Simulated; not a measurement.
# H2BrO (doublet): trial inputs and their diagnosis at distance O1–H3 along a hydrogen transfer = 0.892 Å

1 input is run for H2BrO (doublet) as typed; the log has to tell whether the result can be used and what must change.

Program: an electronic-structure code, Gaussian basis. Level of theory: the settings change from run to run. These are calculated values, not measurements.

## Step 1: The geometry

The geometry derives from fragments relaxed apart (PBE0/def2-TZVP) and kept rigid, so it is no stationary point. A hydrogen atom is moved between rigid fragments. No spin-orbit coupling is included. The filled d shell of Br counts as core when cores are frozen.

4 atoms, charge 0, spin multiplicity 2.

Atoms are counted from 1 here; the program's logs count them from 0.

Bond lengths: O1–H2 0.960 Å, O1–H3 0.892 Å. Angles: H2–O1–H3 105.1°.

## Step 2: Input 1

in.yaml

```yaml
crystal:
  periodic: [false, false, false]
  atoms:
    - {symbol: O, position_ang: [-0.864423, -0.231644, 0.000000]}
    - {symbol: H, position_ang: [-1.113732, 0.694932, 0.000000]}
    - {symbol: H, position_ang: [0.027577, -0.231644, 0.000000]}
    - {symbol: Br, position_ang: [1.950577, -0.231644, 0.000000]}
basis:
  gaussian: {orbitals: cc-pVDZ}
magnetization: {spin_polarized: false, initial_magnetization: 1}
correlation: {method: ccsd_t, frozen_orbitals: {O: 9}}
accuracy: high
```

The run is started by

```bash
$ dft run in.yaml --threads 1 --pin off --events-out ev --progress --plain --max-ram 2393MiB
```

Log:

```text
Functional definition: HF
  name "HF"
  cite "Fock, Z. Phys. 61, 126 (1930) doi:10.1007/BF01340294"
  parent pbe
  exchange = exact_x
  correlation = 0
Error: "frozen_orbitals" has no count for H
```

It took 0.03 s on 1 thread of Arm Neoverse V2, shared host.

**Diagnosis.** The run was refused. The frozen-orbital counts are incomplete or too large. Cure: leave frozen_orbitals out, or give each element a count that its core has.

## Step 3: How the runs ended

```
input                    level    ended                                                  cause    time
    1  CCSD(T) on ROHF/cc-pVDZ  refused  the frozen-orbital counts are incomplete or too large  0.03 s
```

1 refused.
